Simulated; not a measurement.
# H₅N₂OSTa: single points with varied inputs

How do the results and run time of H₅N₂OSTa respond when the settings are drawn wide?

Computed with an electronic-structure code, Gaussian basis. Level: the settings change from run to run.

## 1. The relaxed structure

The geometry comes from an earlier relaxation with PBE0-D4 in a triple-zeta def2 set; it is a stationary point, not always the lowest conformer. Ta takes a core potential in def2 sets; no spin-orbit term is included.

SMILES `[NH2][Ta]([NH2])([OH])=[S]`, 10 atoms, charge 0, spin multiplicity 1.

Atoms are counted from 1 here; the program's logs count them from 0.

Bond lengths: N1–Ta2 1.975 Å, N1–H6 1.009 Å, N1–H7 1.010 Å, Ta2–N3 1.975 Å, Ta2–O4 1.903 Å, Ta2–S5 2.169 Å, N3–H8 1.010 Å, N3–H9 1.009 Å, O4–H10 0.957 Å. Angles: Ta2–N1–H6 124.6°, Ta2–N1–H7 125.0°, H6–N1–H7 110.4°, N1–Ta2–N3 111.3°, N1–Ta2–O4 107.5°, N1–Ta2–S5 108.1°, N3–Ta2–O4 107.6°, N3–Ta2–S5 108.1°, O4–Ta2–S5 114.4°, Ta2–N3–H8 125.0°, Ta2–N3–H9 124.6°, H8–N3–H9 110.4°, Ta2–O4–H10 132.0°.

## 2. r2SCANh/def2-SVPD

This run has charge +1, multiplicity 2, D4 dispersion, high accuracy.

File in.yaml:

```yaml
crystal:
  periodic: [false, false, false]
  atoms:
    - {symbol: N, position_ang: [-1.583507, 0.752511, -0.320425]}
    - {symbol: Ta, position_ang: [0.306921, 0.283706, 0.004743]}
    - {symbol: N, position_ang: [0.462937, -1.382228, 1.053414]}
    - {symbol: O, position_ang: [1.120608, -0.024845, -1.687262]}
    - {symbol: S, position_ang: [1.209300, 1.887316, 1.152456]}
    - {symbol: H, position_ang: [-2.044683, 1.566791, 0.055989]}
    - {symbol: H, position_ang: [-2.233025, 0.197252, -0.858849]}
    - {symbol: H, position_ang: [0.150233, -2.291792, 0.745189]}
    - {symbol: H, position_ang: [0.837939, -1.437365, 1.988155]}
    - {symbol: H, position_ang: [1.856476, 0.397554, -2.130410]}
basis:
  gaussian: {orbitals: def2-SVPD}
total_charge: 1
magnetization: {spin_polarized: true, initial_magnetization: 1}
hamiltonian: {xc: {name: r2SCANh}, dispersion: d4}
accuracy: high
output: {forces: true}
```

Launch:

```sh
$ dft run in.yaml --threads 2 --pin off --events-out ev --progress --plain --max-ram 32768MiB --backend cpu
```

Output, shortened:

```text
Functional definition: r2SCANh
  name "r2SCANh"
  cite "Bursch, Neugebauer, Ehlert & Grimme, J. Chem. Phys. 156, 134105 (2022) doi:10.1063/5.0086040"
  cite "Furness, Kaplan, Ning, Perdew & Sun, J. Phys. Chem. Lett. 11, 8208 (2020) doi:10.1021/acs.jpclett.0c02405"
  cite "Furness, Kaplan, Ning, Perdew & Sun, J. Phys. Chem. Lett. 11, 9248 (2020) doi:10.1021/acs.jpclett.0c03077"
  parent r2scan
[...]
3341 factors; integrals over basis functions are off by at most 3.6e-9 eV
[...]
mean field -17481.50601934 eV, -642.4334968205 hartree, gradient 2.6e-8 eV, S^2 0.777491; 10 other end points of the search recorded, 0 dependent functions left out
[...]
reference -17481.50603884 eV, -642.4334975368 hartree; 28, 27 occupied and 137, 138 virtual orbitals, 3341 factors
Total energy: -17481.56533652 eV, -642.4356766865 hartree
Atom 0 at    -1.583507     0.752511    -0.320425 Å, force    -0.427633    -0.306686     0.201309 eV/Å
Atom 1 at     0.306921     0.283706     0.004743 Å, force     1.209993    -0.438117    -1.605981 eV/Å
Atom 2 at     0.462937    -1.382228     1.053414 Å, force    -0.665719     0.168241     0.261221 eV/Å
Atom 3 at     1.120608    -0.024845    -1.687262 Å, force    -0.695110     0.196106     0.893686 eV/Å
Atom 4 at     1.209300     1.887316     1.152456 Å, force     0.413937     0.642304     0.584159 eV/Å
Atom 5 at    -2.044683     1.566791     0.055989 Å, force    -0.363948     0.389015     0.203369 eV/Å
Atom 6 at    -2.233025     0.197252    -0.858849 Å, force    -0.298361    -0.138282    -0.437309 eV/Å
Atom 7 at     0.150233    -2.291792     0.745189 Å, force    -0.076475    -0.412926    -0.131103 eV/Å
Atom 8 at     0.837939    -1.437365     1.988155 Å, force     0.464050    -0.100221     0.351494 eV/Å
Atom 9 at     1.856476     0.397554    -2.130410 Å, force     0.439266     0.000565    -0.320845 eV/Å
Dipole moment:    -0.562577    -0.404172    -0.071385 e Å
```

It took 3.2 min on 2 threads of AMD EPYC 7R13, shared host; peak memory 1.6 GiB.

Largest force 2.058 eV/Å, ⟨S²⟩ 0.777.

## 3. BLYP/def2-mTZVPP

Set apart from the defaults: charge +1, multiplicity 2, atoms shaken by 0.03 Å, a point charge of 1.00 e beside it, D3(BJ) with three-body dispersion, high accuracy, the search for lower states set to light.

File in.yaml:

```yaml
crystal:
  periodic: [false, false, false]
  atoms:
    - {symbol: N, position_ang: [-1.554176, 0.735769, -0.305868]}
    - {symbol: Ta, position_ang: [0.358078, 0.282084, 0.025371]}
    - {symbol: N, position_ang: [0.489376, -1.325220, 1.045908]}
    - {symbol: O, position_ang: [1.120672, -0.033009, -1.665997]}
    - {symbol: S, position_ang: [1.183789, 1.913566, 1.153804]}
    - {symbol: H, position_ang: [-1.993892, 1.607170, 0.086177]}
    - {symbol: H, position_ang: [-2.255281, 0.191847, -0.822054]}
    - {symbol: H, position_ang: [0.183185, -2.298702, 0.728817]}
    - {symbol: H, position_ang: [0.802826, -1.410413, 2.021845]}
    - {symbol: H, position_ang: [1.904999, 0.428832, -2.125516]}
basis:
  gaussian: {orbitals: def2-mTZVPP, point_charges: [{charge: 1.00, position_ang: [4.647, -0.946, 0.415]}]}
total_charge: 1
magnetization: {spin_polarized: true, initial_magnetization: 1}
hamiltonian: {xc: {name: BLYP}, dispersion: d3bjatm}
accuracy: high
scf: {lower_state_search: light}
output: {forces: true}
```

Same command.

Output, shortened:

```text
Functional definition: BLYP
  name "BLYP"
  cite "Becke, Phys. Rev. A 38, 3098 (1988) doi:10.1103/PhysRevA.38.3098"
  cite "Lee, Yang & Parr, Phys. Rev. B 37, 785 (1988) doi:10.1103/PhysRevB.37.785"
[...]
3247 factors; integrals over basis functions are off by at most 1.2e-7 eV
[...]
mean field -17489.95628747 eV, -642.7440384463 hartree, gradient 2.9e-8 eV, S^2 0.756097; 8 other end points of the search recorded, 0 dependent functions left out
[...]
reference -17489.95634553 eV, -642.7440405800 hartree; 28, 27 occupied and 132, 133 virtual orbitals, 3247 factors
Total energy: -17490.48587237 eV, -642.7635003325 hartree
Atom 0 at    -1.554176     0.735769    -0.305868 Å, force    -1.794447     1.274336     0.558261 eV/Å
Atom 1 at     0.358078     0.282084     0.025371 Å, force    -0.369423     0.237529    -1.896119 eV/Å
Atom 2 at     0.489376    -1.325220     1.045908 Å, force    -0.065622    -3.559389     1.249710 eV/Å
Atom 3 at     1.120672    -0.033009    -1.665997 Å, force     2.202168     0.500662    -1.286416 eV/Å
Atom 4 at     1.183789     1.913566     1.153804 Å, force     1.034074     1.656442     1.115032 eV/Å
Atom 5 at    -1.993892     1.607170     0.086177 Å, force     0.184279    -0.762436    -0.342242 eV/Å
Atom 6 at    -2.255281     0.191847    -0.822054 Å, force    -0.050379     0.033364    -0.167551 eV/Å
Atom 7 at     0.183185    -2.298702     0.728817 Å, force     0.571117     1.234156     0.241143 eV/Å
Atom 8 at     0.802826    -1.410413     2.021845 Å, force    -0.453194     0.058516     0.115527 eV/Å
Atom 9 at     1.904999     0.428832    -2.125516 Å, force    -1.606252    -0.616096     0.345469 eV/Å
Dipole moment:    -0.938467    -0.328534    -0.136511 e Å
```

It took 38 s on 2 threads of AMD EPYC 7R13, shared host; peak memory 0.87 GiB.

Largest force 3.773 eV/Å, ⟨S²⟩ 0.756.

## 4. wB97/def2-TZVP

Options: atoms shaken by 0.15 Å.

File in.yaml:

```yaml
crystal:
  periodic: [false, false, false]
  atoms:
    - {symbol: N, position_ang: [-1.599994, 0.898244, -0.611342]}
    - {symbol: Ta, position_ang: [0.237856, 0.263834, -0.011553]}
    - {symbol: N, position_ang: [0.227392, -1.084510, 1.023916]}
    - {symbol: O, position_ang: [1.052882, 0.086618, -1.653323]}
    - {symbol: S, position_ang: [1.475290, 1.985900, 1.136677]}
    - {symbol: H, position_ang: [-1.980990, 1.302887, 0.106746]}
    - {symbol: H, position_ang: [-2.043590, 0.136731, -0.687684]}
    - {symbol: H, position_ang: [0.075234, -2.071436, 0.816594]}
    - {symbol: H, position_ang: [0.557963, -1.530808, 2.141208]}
    - {symbol: H, position_ang: [2.063182, 0.191328, -2.199891]}
basis:
  gaussian: {orbitals: def2-TZVP}
hamiltonian: {xc: {name: wB97}}
output: {forces: true}
```

Launched as before.

Output, shortened:

```text
Functional definition: wB97
  name "wB97"
  cite "Chai & Head-Gordon, J. Chem. Phys. 128, 084106 (2008) doi:10.1063/1.2834918"
  cite "Becke, J. Chem. Phys. 107, 8554 (1997) doi:10.1063/1.475007"
[...]
  # The coefficients of nought are those of the uniform gas.
[...]
      + integral(e_c_pw_opposite_spin*poly(b97_u_opposite, 1, cos1, cos2, cos3, cos4))
1279 factors; their error is unknown
417 factors; integrals over basis functions are off by at most 1.9e-5 eV
[...]
mean field -17497.02428621 eV, -643.0037826092 hartree, gradient 4.8e-5 eV, S^2 0.000000; 0 other end points of the search recorded, 0 dependent functions left out
[...]
reference -17497.02427501 eV, -643.0037821978 hartree; 28, 28 occupied and 172, 172 virtual orbitals, 1279 factors
Total energy: -17497.02427501 eV, -643.0037821978 hartree
Atom 0 at    -1.599994     0.898244    -0.611342 Å, force     7.412736     3.275917    -2.866648 eV/Å
Atom 1 at     0.237856     0.263834    -0.011553 Å, force     3.077878    14.852319    -4.213934 eV/Å
Atom 2 at     0.227392    -1.084510     1.023916 Å, force     1.158216   -13.120455    11.872090 eV/Å
Atom 3 at     1.052882     0.086618    -1.653323 Å, force     5.641091    -0.636147    -4.052505 eV/Å
Atom 4 at     1.475290     1.985900     1.136677 Å, force    -2.526813    -3.138680    -1.828373 eV/Å
Atom 5 at    -1.980990     1.302887     0.106746 Å, force    -3.075234     3.844269     5.065385 eV/Å
Atom 6 at    -2.043590     0.136731    -0.687684 Å, force    -5.109405    -7.610159    -1.613310 eV/Å
Atom 7 at     0.075234    -2.071436     0.816594 Å, force    -0.492212     0.039683    -1.242649 eV/Å
Atom 8 at     0.557963    -1.530808     2.141208 Å, force    -1.032267     2.975377    -3.941926 eV/Å
Atom 9 at     2.063182     0.191328    -2.199891 Å, force    -5.053990    -0.482124     2.821871 eV/Å
Dipole moment:    -0.268086    -1.617064    -0.100199 e Å
```

Wall time 11 s (2 threads of AMD EPYC 7R13, shared host).

Largest force 17.732 eV/Å, dipole 7.89 D.

## 5. wB97/def2-TZVPD

Set apart from the defaults: atoms shaken by 0.08 Å, the search for lower states set to full.

File in.yaml:

```yaml
crystal:
  periodic: [false, false, false]
  atoms:
    - {symbol: N, position_ang: [-1.598989, 0.732638, -0.131780]}
    - {symbol: Ta, position_ang: [0.395118, 0.265478, -0.034692]}
    - {symbol: N, position_ang: [0.464555, -1.403483, 1.066268]}
    - {symbol: O, position_ang: [1.079544, -0.028118, -1.523383]}
    - {symbol: S, position_ang: [1.264946, 1.932324, 1.075168]}
    - {symbol: H, position_ang: [-2.007129, 1.613372, 0.129681]}
    - {symbol: H, position_ang: [-2.295993, 0.087332, -0.978136]}
    - {symbol: H, position_ang: [0.041369, -2.299430, 0.700506]}
    - {symbol: H, position_ang: [0.839395, -1.417812, 1.849486]}
    - {symbol: H, position_ang: [1.906521, 0.310740, -2.195931]}
basis:
  gaussian: {orbitals: def2-TZVPD}
hamiltonian: {xc: {name: wB97}}
scf: {lower_state_search: full}
output: {forces: true}
```

The command is unchanged.

Output, shortened:

```text
Functional definition: wB97
  name "wB97"
  cite "Chai & Head-Gordon, J. Chem. Phys. 128, 084106 (2008) doi:10.1063/1.2834918"
  cite "Becke, J. Chem. Phys. 107, 8554 (1997) doi:10.1063/1.475007"
[...]
  # The coefficients of nought are those of the uniform gas.
[...]
      + integral(e_c_pw_opposite_spin*poly(b97_u_opposite, 1, cos1, cos2, cos3, cos4))
1456 factors; their error is unknown
618 factors; integrals over basis functions are off by at most 3.9e-5 eV
[...]
mean field -17499.10173079 eV, -643.0801272892 hartree, gradient 6.4e-5 eV, S^2 0.000000; 2 other end points of the search recorded, 0 dependent functions left out
[...]
reference -17499.10171113 eV, -643.0801265669 hartree; 28, 28 occupied and 220, 220 virtual orbitals, 1456 factors
Total energy: -17499.10171113 eV, -643.0801265669 hartree
Atom 0 at    -1.598989     0.732638    -0.131780 Å, force    -1.309443    -3.484730    -4.022285 eV/Å
Atom 1 at     0.395118     0.265478    -0.034692 Å, force    -6.429761     2.664025    11.350348 eV/Å
Atom 2 at     0.464555    -1.403483     1.066268 Å, force    -4.851485    -0.788970   -10.516677 eV/Å
Atom 3 at     1.079544    -0.028118    -1.523383 Å, force     8.529995    -0.321841   -13.311973 eV/Å
Atom 4 at     1.264946     1.932324     1.075168 Å, force     0.232375    -0.363366    -0.316991 eV/Å
Atom 5 at    -2.007129     1.613372     0.129681 Å, force    -0.412987     0.034843    -0.212135 eV/Å
Atom 6 at    -2.295993     0.087332    -0.978136 Å, force     2.793278     3.143460     3.745593 eV/Å
Atom 7 at     0.041369    -2.299430     0.700506 Å, force     0.981132     1.481109     1.067021 eV/Å
Atom 8 at     0.839395    -1.417812     1.849486 Å, force     4.224035    -0.749730     9.351154 eV/Å
Atom 9 at     1.906521     0.310740    -2.195931 Å, force    -3.757139    -1.614801     2.865945 eV/Å
Dipole moment:    -0.077689    -0.654912    -0.903844 e Å
```

Run time: 29 s. Hardware: 2 threads of AMD EPYC 7R13, shared host; peak memory 1.1 GiB.

Largest force 15.814 eV/Å, dipole 5.37 D.

(Part 1 of 2 ends here.)
